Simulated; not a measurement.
# TlF (001): surface energy and levels, part 3 of 4

Aim: for TlF, find the bulk's equilibrium cell, then compute energy, relaxation and work function or band edges of the (001) face.

DFT PBE, scalar-relativistic, plane waves, PAW.

## (7) Single point on the unrelaxed (001) slab

The cell repeats along c, and a dipole correction in the vacuum removes the field between the copies.

File input.yaml:

```yaml
crystal:
  lattice:
    - [4.0210359109, 0.0, 0.0]
    - [-0.0026438795, 4.0210350417, 0.0]
    - [0.0, 0.0, 23.5359187685]
  atoms:
    - { symbol: Tl, position: [0.5, 0.5, 0.3186618748] }
    - { symbol: F, position: [0.0, 0.0, 0.3186618748] }
    - { symbol: Tl, position: [0.0, 0.0, 0.4395539583] }
    - { symbol: F, position: [0.5, 0.5, 0.4395539583] }
    - { symbol: Tl, position: [0.5, 0.5, 0.5604460417] }
    - { symbol: F, position: [0.0, 0.0, 0.5604460417] }
    - { symbol: Tl, position: [0.0, 0.0, 0.6813381252] }
    - { symbol: F, position: [0.5, 0.5, 0.6813381252] }
basis:
  ecutwfc: 420
kpoints:
  mp_grid: { grid: [7, 7, 1] }
hamiltonian:
  xc: pbe
scf:
  occupations: { method: gaussian, width: 0.05 }
output:
  forces: true
  eigenvalues: true
  write_density: true
  write_potential: true
  elf: true
  volumetric_format: npy
efield:
  axis: 3
  dipole_correction: true
  ramp_width: 0.04
```

Started as:

```
dft run input.yaml --threads 2 --pin off --max-ram 5632MiB --backend cpu --events-out ev --progress --plain --runs-dir out
```

Standard output:

```text
Warning: RAYON_NUM_THREADS=2 ignored (pool sized by the plan → 2); use --threads N
Engine: dft, aarch64-unknown-linux-gnu
Pseudopotentials: kind: paw
Pseudopotential: Tl, paw, valence charge 13, recommended cutoff 420 eV (normal), Tl.paw
Pseudopotential: F, paw, valence charge 7, recommended cutoff 420 eV (normal), F.paw
Functional definition: PBE
  parameter kappa = 0.804
  parameter beta = 0.06672455060314922
  exchange = pbe_x(kappa = kappa, mu = beta*pi^2/3)
  correlation = pbe_c(beta = beta)
Crystal: 8 atoms, lattice volume = 380.546 Å³
Basis set: ecut = 420 eV, 7471 PW (Γ), exchange–correlation on 54×54×320 points (8 copies of the dense FFT grid, shifted against one another)
Bands: 48, of which v1, the nominal top of the filled ones, is band 40 counted from 1 (39 counted from 0)
Symmetry: 4 space group operations
k-points: 16 of 49
Non-local potential: Tl, projectors of the file, l = 0: 2, l = 1: 2, l = 2: 2, l = 3: 1
Non-local potential: F, projectors of the file, l = 0: 2, l = 1: 2, l = 2: 1
PAW form: soft (Blöchl's): semilocal exchange-correlation on the pseudo side does not see the compensation charge
PAW one-centre angular grid: Tl, 590 points (default); XC on 64 Gauss nodes
PAW one-centre angular grid: F, 110 points (default); XC on 64 Gauss nodes
Initial density: superposition of atomic densities (neutral atoms: chi_scale 0, normalization atom), corrected by the library's trained network
Initial wavefunctions: pseudopotential atomic-orbital guess
Functional: x = pbe(κ = 0.804, μ = 0.2195149727645171), c = pbe(β = 0.06672455060314922)
SCF iter   1: F=—  HF=-49012.334103 eV  |F-HF|=—  |Δ(HF+E_count)|=         —  Δρ=1.16e-3  dr2=1.99e-2  ethr=1.77e-3  p=-0.000 e·Å  D=-3.33e-15 V/Å  ΔV_dip=0.00 eV  dr2_dipole=3.37e-10  V_vac-E_F(+/−)=3.95/3.95 eV  ⟨swp⟩=5.5  Hψ=2611  notcnv=0
efield: sawtooth ramp at fractional position 0.9800 (placed from the atoms, in the widest stretch of the axis that holds none; the zero of the levels goes with the place), width 0.0400; the density the first Hamiltonian is built on has a dipole p = -0.000 e·Å; the dipole correction subtracts the counter field D = -3.33e-15 V/Å, which shifts the + side's vacuum level by +0.00 eV against the − side's; the planar-averaged density in the ramp window peaks in size at 1.9e-5 e/Å³
preconditioner: auto → Resta (q_TF=auto, 2.104 Å⁻¹)  ε∞=2.9  [insulator: Δε(μ)=2.887 eV  Ē_g=12.430 eV  σ=0.050 eV  W_gap=1.00  n_scr=58 (ndim 8)  ℏωp=17.0 eV  f_vac=0.502  D(μ)=0.00/eV (n_scr^D=0)  ε∞_Penn≈2.9  vacuum switching on, ρ_ref=1.1e-2 e/Å³]
SCF iter   2: F=—  HF=-49012.331403 eV  |F-HF|=—  |Δ(HF+E_count)|=   2.70e-3  Δρ=8.72e-4  dr2=2.36e-3  ethr=2.48e-5  p=0.000 e·Å  D=2.12e-7 V/Å  ΔV_dip=-0.00 eV  dr2_dipole=9.23e-13  V_vac-E_F(+/−)=4.10/4.10 eV  ⟨swp⟩=2.6  Hψ=1556  notcnv=0  defer=30
SCF iter   3: F=—  HF=-49012.331166 eV  |F-HF|=—  |Δ(HF+E_count)|=   2.37e-4  Δρ=3.10e-4  dr2=7.53e-4  ethr=2.96e-6  p=0.000 e·Å  D=4.32e-7 V/Å  ΔV_dip=-0.00 eV  dr2_dipole=2.82e-13  V_vac-E_F(+/−)=4.13/4.13 eV  ⟨swp⟩=2.0  Hψ=1395  notcnv=0  defer=30
SCF iter   4: F=—  HF=-49012.331182 eV  |F-HF|=—  |Δ(HF+E_count)|=   1.58e-5  Δρ=1.57e-4  dr2=9.51e-5  ethr=9.41e-7  p=0.000 e·Å  D=1.01e-6 V/Å  ΔV_dip=-0.00 eV  dr2_dipole=6.08e-12  V_vac-E_F(+/−)=4.17/4.17 eV  ⟨swp⟩=2.0  Hψ=978  notcnv=0  defer=30
SCF iter   5: F=—  HF=-49012.331409 eV  |F-HF|=—  |Δ(HF+E_count)|=   2.27e-4  Δρ=4.50e-5  dr2=5.33e-6  ethr=1.19e-7  p=0.000 e·Å  D=3.95e-7 V/Å  ΔV_dip=-0.00 eV  dr2_dipole=2.28e-13  V_vac-E_F(+/−)=4.19/4.19 eV  ⟨swp⟩=2.3  Hψ=1321  notcnv=0  defer=34
SCF iter   6: F=—  HF=-49012.331414 eV  |F-HF|=—  |Δ(HF+E_count)|=   5.65e-6  Δρ=2.97e-5  dr2=2.43e-6  ethr=6.66e-9  p=0.000 e·Å  D=1.95e-7 V/Å  ΔV_dip=-0.00 eV  dr2_dipole=1.02e-11  V_vac-E_F(+/−)=4.20/4.20 eV  ⟨swp⟩=2.0  Hψ=1346  notcnv=0  defer=34
SCF iter   7: F=—  HF=-49012.331414 eV  |F-HF|=—  |Δ(HF+E_count)|=   3.55e-7  Δρ=6.31e-6  dr2=1.07e-7  ethr=3.03e-9  p=-0.000 e·Å  D=-1.98e-7 V/Å  ΔV_dip=0.00 eV  dr2_dipole=1.54e-12  V_vac-E_F(+/−)=4.20/4.20 eV  ⟨swp⟩=2.0  Hψ=1336  notcnv=0  defer=34
SCF iter   8: F=-49012.331414 eV  HF=-49012.331414 eV  |F-HF|=4.16e-9  |Δ(HF+E_count)|=   1.28e-7  Δρ=1.36e-6  dr2=5.37e-9  ethr=1.25e-10  p=0.000 e·Å  D=5.34e-8 V/Å  ΔV_dip=-0.00 eV  dr2_dipole=1.83e-14  V_vac-E_F(+/−)=4.20/4.20 eV  ⟨swp⟩=14.2  Hψ=5397  notcnv=0
SCF 1 converged in 8 iterations: F = -49012.331414 eV  dr2 = 5.37e-9
WARN: The output density's exchange-correlation potential varies sharply where the density is thin. Do not read a vacuum level from v_tot or v_xc, or from such a field of the output density. On a cell that repeats whose density bears no net charge and no dipole along the vacuum's axis use v_es (v_loc + v_h of the components); under efield.dipole_correction with no amplitude use v_es + v_field, which holds any external_charges[].barrier, or the levels of the report's work_function block, which leave it out; under a non-zero efield.amplitude the vacuum is tilted and has no level; on a cell that repeats and bears such a dipole with no correction it is tilted too, and efield.dipole_correction with no amplitude gives each side of its ramp a level where efield: is served; in a cell that repeats whose density bears a net charge (total_charge, or a fill off its count) it is curved and has none; of a slab under crystal.periodic whose density bears no net charge use v_es, which has a level on each side, short of where the two are joined; of another it falls or rises all the way out and has none; of a slab beside external_charges read slab_vacuum_level instead, which it has where they leave it neutral. The grid or the basis barely resolves most such structure, and the values can differ between equally converged runs; as a rule a tighter scf.convergence.dr2_threshold does not remove it. Where the density itself ripples (under the LDA too) a higher basis.ecutwfc lessens it. The files hold the spikes' plane waves up to the density's cutoff. Files: v_tot_of_output_density and the like, and their columns of v_z.tsv (output.write_potential); v_xc_of_output_density and the like, and their columns of v_comp_z.tsv (output.write_potential_components). Measured: with its Gaussian average of σ = 0.25 Å subtracted twice, the exchange-correlation potential is over 0.1 eV at 9 of the grid points where the equally averaged density (valence and model cores) is under 1e-3 e/Å³, and 0.116 eV at the most among them, at an averaged density of 2.6e-8 e/Å³. See output.write_potential in the manual, Limitations
SCF converged after 8 iterations
Free energy (F): -49012.331414 eV
Harris-Foulkes:  -49012.331414 eV  (|F-HF|=4.16e-9)
Internal energy: -49012.331414 eV  (E = F + TS)
E sigma→0 (E₀):  -49012.331414 eV
Fermi energy:    0.679891 eV
Dipole field:    D = -0.000000 V/Å  (p = -0.000000 e·Å, saw-weighted, corrected)
Work function:   Φ+ = 4.1957 eV   Φ− = 4.1957 eV
Levels:          The Fermi level and band energies are counted from a zero that moves with the ramp; work functions are not
--- Per-component energies (eV) ---
  E_band       = -658.110816
  E_kinetic    = 2146.315459
  E_local      = -45536.377886  (includes V_loc(G=0)·N_el)
  E_nonlocal   = 1565.187038
  E_hartree    = 21740.982364
  E_xc         = -1243.364908
  E_vxc        = -976.957831  (∫ρ·V_xc dr)
  E_paw        = -41447.660380  (= ΣΔE_a)
  E_vpaw       = -1338.252883  (= ΣTr[D̂ρ^β])
  E_aug_tail   = 0.008337  (compensation charges beyond the density's cutoff)
  E_efield     = 0.000000  (sawtooth field / dipole correction)
  E_vefield    = 0.000000  (∫n·V_field dr)
  E_ewald      = 13762.578564
  E_smearing   = -0.000000  (= −TS)
  E_closure    = -0.000000  (closes the sum)
  Σ components = -49012.331414   (vs F -49012.331414, Δ=0.00e0)
--- Forces (eV/Å), atoms counted from 1 ---
  atom   1  Tl     0.00000000     0.00000000    -0.06813326
  atom   2  F      0.00000000    -0.00000000     0.25434394
  atom   3  Tl     0.00000000    -0.00000000    -0.07208092
  atom   4  F     -0.00000000     0.00000000    -0.16348835
  atom   5  Tl     0.00000000     0.00000000     0.07208106
  atom   6  F     -0.00000000     0.00000000     0.16348819
  atom   7  Tl    -0.00000000    -0.00000000     0.06813352
  atom   8  F     -0.00000000     0.00000000    -0.25434367
  max |Σ_I F_I| component: 4.97e-7 eV/Å
--- Band table (eV; the first three rows and the last of 16) ---
  k-point 0: bands = ["-21.2924", "-21.2661", "-20.7647", "-20.7646", "-10.0567", "-10.0302", "-10.0031", "-9.9886", "-9.9884", "-9.9871", "-9.9859", "-9.9859", "-9.9687", "-9.9685", "-9.9065", "-9.9061", "-9.8938", "-9.8889", "-9.8707", "-9.8484", "-9.8428", "-9.8422", "-9.8260", "-9.8157", "-5.2198", "-5.0558", "-4.6361", "-3.6860", "-3.0560", "-3.0535", "-3.0223", "-2.9038", "-2.9018", "-2.4916", "-2.4914", "-2.4895", "-2.4893", "-2.4772", "-1.9401", "-1.8736", "3.1035", "3.1263", "4.1689", "5.1030", "5.2357", "6.5186", "6.5222", "6.7407"]
  k-point 1: bands = ["-21.2866", "-21.2628", "-20.7601", "-20.7600", "-10.0396", "-10.0184", "-9.9998", "-9.9949", "-9.9942", "-9.9806", "-9.9770", "-9.9741", "-9.9714", "-9.9713", "-9.9208", "-9.9203", "-9.8919", "-9.8837", "-9.8823", "-9.8643", "-9.8581", "-9.8518", "-9.8343", "-9.8254", "-5.2529", "-5.0950", "-4.7017", "-4.0330", "-3.1186", "-2.9827", "-2.8524", "-2.8458", "-2.7012", "-2.5424", "-2.4313", "-2.4307", "-2.2290", "-2.1379", "-1.7534", "-1.7529", "3.1461", "3.2089", "4.0353", "5.1070", "5.1731", "5.4852", "6.1052", "6.1870"]
  k-point 2: bands = ["-21.2727", "-21.2563", "-20.7497", "-20.7497", "-10.0200", "-10.0186", "-10.0106", "-10.0105", "-9.9977", "-9.9828", "-9.9728", "-9.9718", "-9.9686", "-9.9554", "-9.9482", "-9.9147", "-9.9063", "-9.9008", "-9.8925", "-9.8767", "-9.8659", "-9.8641", "-9.8538", "-9.8334", "-5.2823", "-5.1598", "-4.8464", "-4.5021", "-3.0851", "-2.8149", "-2.7498", "-2.7198", "-2.4679", "-2.4172", "-2.2956", "-2.2941", "-1.7602", "-1.5217", "-1.2931", "-1.2515", "2.8302", "3.1201", "3.4723", "3.9762", "4.4621", "4.9207", "5.4653", "6.0468"]
  k-point 15: bands = ["-21.2535", "-21.2522", "-20.7384", "-20.7383", "-10.0540", "-10.0502", "-10.0212", "-10.0197", "-9.9588", "-9.9539", "-9.9402", "-9.9388", "-9.8798", "-9.8718", "-9.8658", "-9.8538", "-9.8483", "-9.8482", "-9.8343", "-9.8330", "-9.8314", "-9.8307", "-9.8251", "-9.8242", "-4.2333", "-4.2025", "-3.9287", "-3.6346", "-3.6218", "-3.3265", "-3.0936", "-3.0179", "-2.9267", "-2.9033", "-2.7796", "-2.6728", "-2.2025", "-2.1697", "-1.5582", "-1.5515", "3.5278", "3.6499", "3.8113", "4.1309", "4.3132", "4.6812", "4.8624", "5.0170"]
```

It took 14 s on 2 threads of Arm Neoverse V2, shared host; peak memory 0.62 GiB.

This gives gap on the mesh 2.88 eV; ionisation potential 5.63 eV; electron affinity 2.76 eV.

Density in a lattice plane of the grid's cell (edges 4.02 and 23.54 Å, at 0.000 of the third edge), which holds F and Tl.

Values in e/Å³, 12 rows by 6 columns:
```
0.00 0.00 0.00 0.00 0.00 0.00
0.00 0.00 0.00 0.00 0.00 0.00
0.07 0.04 0.01 0.00 0.01 0.04
5.92 1.84 0.14 0.03 0.14 1.84
3.09 0.53 0.05 0.03 0.05 0.53
0.15 0.08 0.02 0.01 0.02 0.08
3.67 1.23 0.11 0.03 0.11 1.23
7.60 0.95 0.06 0.03 0.06 0.95
0.02 0.01 0.00 0.00 0.00 0.01
0.00 0.00 0.00 0.00 0.00 0.00
0.00 0.00 0.00 0.00 0.00 0.00
0.00 0.00 0.00 0.00 0.00 0.00
```
Columns run along the first of these edges and rows up along the second, over one cell in 6 and 12 even steps from the bottom left corner. Atoms in the plane (fractional): F at (0.00, 0.32), Tl at (0.00, 0.44), F at (0.00, 0.56), Tl at (0.00, 0.68).

ELF in the same plane.

Ten even steps from '0' (0.00) to '9' (0.78):
```
000000
000000
000000
100000
551015
153035
452025
630003
790009
110001
044044
542024
960006
990009
100000
000000
000000
000000
000000
000000
```
Columns run along the first of these edges and rows up along the second, over one cell in 6 and 20 even steps from the bottom left corner. Atoms in the plane (fractional): F at (0.00, 0.32), Tl at (0.00, 0.44), F at (0.00, 0.56), Tl at (0.00, 0.68).

Both are smooth fields of the valence electrons: close to the nuclei they are not physical.

Outside the cores ELF peaks at 0.82 in the shell around F, 0.6 Å from F; 0.45 outside the outer layer, 1.7 Å from Tl.

[end of part 3 of 4]
